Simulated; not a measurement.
# MgO (Fm-3m): calculation of the dielectric tensor and Born charges from a Python script

How polarisable is MgO (Fm-3m), and how large are its Born charges? The task is a calculation of the dielectric tensor and Born charges, for MgO (Fm-3m).

The COD entry's cell or inner coordinates are ideal or old and differ from later refinements, so a difference from it is no clean test against experiment.

Computed with the Python package of the program. Level of theory: DFT PBEsol, plane waves, PAW.

**The experiment to reproduce.**

“Infrared Optical Properties of Ferropericlase (Mg1-xFexO): Experiment and Theory”, 2007, arxiv:0704.2267 reports, for a bulk crystal of MgO at 295 K: high-frequency dielectric constant 2.95 ± 0.1.

“Electronic structure of alkaline earth and post-transition metal oxides”, 2009, arxiv:0908.1581 quotes, for a bulk crystal of MgO: band gap 7.83 eV.

The runs below are set against these values where they give the same quantity.

## 1. The structure

The structure is cubic, space group Fm-3m (No. 225). Conventional cell: a = 4.217 Å, b = 4.217 Å, c = 4.217 Å, α = 90.00°, β = 90.00°, γ = 90.00°. Around Mg (site symmetry m-3m) lie 6 O at 2.11 Å. Around O (site symmetry m-3m) lie 6 Mg at 2.11 Å.

Input file mgo.cif:

```cif
data_MgO
_cell_length_a 2.981869
_cell_length_b 2.981869
_cell_length_c 2.981869
_cell_angle_alpha 60.00000
_cell_angle_beta 60.00000
_cell_angle_gamma 60.00000
_symmetry_space_group_name_H-M 'P 1'
_symmetry_Int_Tables_number 1
loop_
_symmetry_equiv_pos_as_xyz
'x, y, z'
loop_
_atom_site_label
_atom_site_type_symbol
_atom_site_fract_x
_atom_site_fract_y
_atom_site_fract_z
Mg1 Mg    0.000000    0.000000    0.000000
O2 O    0.500000    0.500000    0.500000
```

## 2. The code

eps_mgo.py

```python
'''Response of MgO to an electric field.'''

import dft as az
from ase.io import read
import numpy as np

atoms = read('mgo.cif')
system = az.Crystal.from_ase(atoms)

# an insulator: whole occupations
calc = (
    system.calculation()
    .pseudopotentials('paw')
    .basis(35 * az.Ry)
    .functional('pbesol')
    .kpoints(9, 9, 9)
    .occupations('fixed')
    .dielectric()
)
outcome = calc.run(threads=1, backend='cpu')
response = outcome.dielectric
eps = np.asarray(response.eps_inf)

print(f'mean eps_inf {np.trace(eps) / 3:.3f}, fraction of exact exchange 1/eps = {3 / np.trace(eps):.3f}')
print(np.array2string(eps, precision=3, suppress_small=True))
for index, (site, z) in enumerate(zip(outcome.lattice.sites, response.zstar_e)):
    print('Born charge tensor of', site.symbol, index)
    print(np.round(z, 3) + 0.0)
print(f'charge neutrality missed by {response.zstar_sum_residual_pre_e:.4f} e before the sum rule')
```

## 3. The run

On the command line:

```
python eps_mgo.py
```

Output:

```text
mean eps_inf 3.249, fraction of exact exchange 1/eps = 0.308
[[ 3.249  0.     0.   ]
 [ 0.     3.249 -0.   ]
 [ 0.    -0.     3.249]]
Born charge tensor of Mg 0
[[1.981 0.    0.   ]
 [0.    1.981 0.   ]
 [0.    0.    1.981]]
Born charge tensor of O 1
[[-1.981  0.     0.   ]
 [ 0.    -1.981  0.   ]
 [ 0.     0.    -1.981]]
charge neutrality missed by 0.0001 e before the sum rule
```

Run time: 12 s. Hardware: 1 thread of Intel Xeon 6975P-C (Granite Rapids), shared host; peak memory 0.56 GiB.

Lines on the test bed's own set-up are left out of the output.

## 4. The run's own record

The report of the run holds:

| item | value |
| --- | --- |
| SCF cycles in all | 9 |
| k-points solved | 85 |
| plane waves | 459 |
| bands | 12 |
| valence electrons | 16 |
| free energy (eV) | -2475.87715 |
| Fermi level (eV) | 7.970 |
| lowest empty less highest filled level on the mesh, by band count (eV) | 4.601 |

## 5. Dielectric response

Electronic dielectric tensor:

```
3.249 0.000 0.000
0.000 3.249 0.000
0.000 0.000 3.249
```

| atom | Z*xx | Z*yy | Z*zz |
| --- | --- | --- | --- |
| Mg1 | 1.981 | 1.981 | 1.981 |
| O2 | -1.981 | -1.981 | -1.981 |

## 6. What came out

| quantity | value |
| --- | --- |
| free energy | -2475.8772 eV (-1237.9386 eV/atom) |
| gap on the mesh | 4.60 eV |
| electronic dielectric constant | 3.25 |
| largest mean Born charge | +1.98 e on Mg |

What this shows: The mean electronic dielectric constant of 3.25 means a refractive index near 1.80 below the gap, the same along all axes. The ions' share of the static constant isn't in it. A measured high-frequency dielectric constant of MgO is 2.95 (295 K; “Infrared Optical Properties of Ferropericlase (Mg1-xFexO): Experiment and Theory”, 2007, arxiv:0704.2267); the calculated 3.25 misses it by +10.1 %. On the mesh the gap is 4.60 eV; the true edges may lie between its points. A measured gap of MgO is 7.83 eV (quoted in “Electronic structure of alkaline earth and post-transition metal oxides”, 2009, arxiv:0908.1581); the calculated 4.60 eV misses it by -41.2 %. Semilocal functionals underestimate gaps, which is the main cause of such a shortfall; excitons and temperature, left out, lower measured gaps and so can't explain it. Notes:
- With fixed filling the reported Fermi level is the top filled level among the k-points of the SCF.
- Of the deposited cell: the entry's cell lengths or inner coordinates differ somewhat from later room-temperature determinations.
- Pressure is positive in compression.
- This is the electronic (clamped-ion) response; a semilocal gap that is too small tends to raise it. The typed mesh is that of the SCF; the response is solved on denser meshes that the run picks.
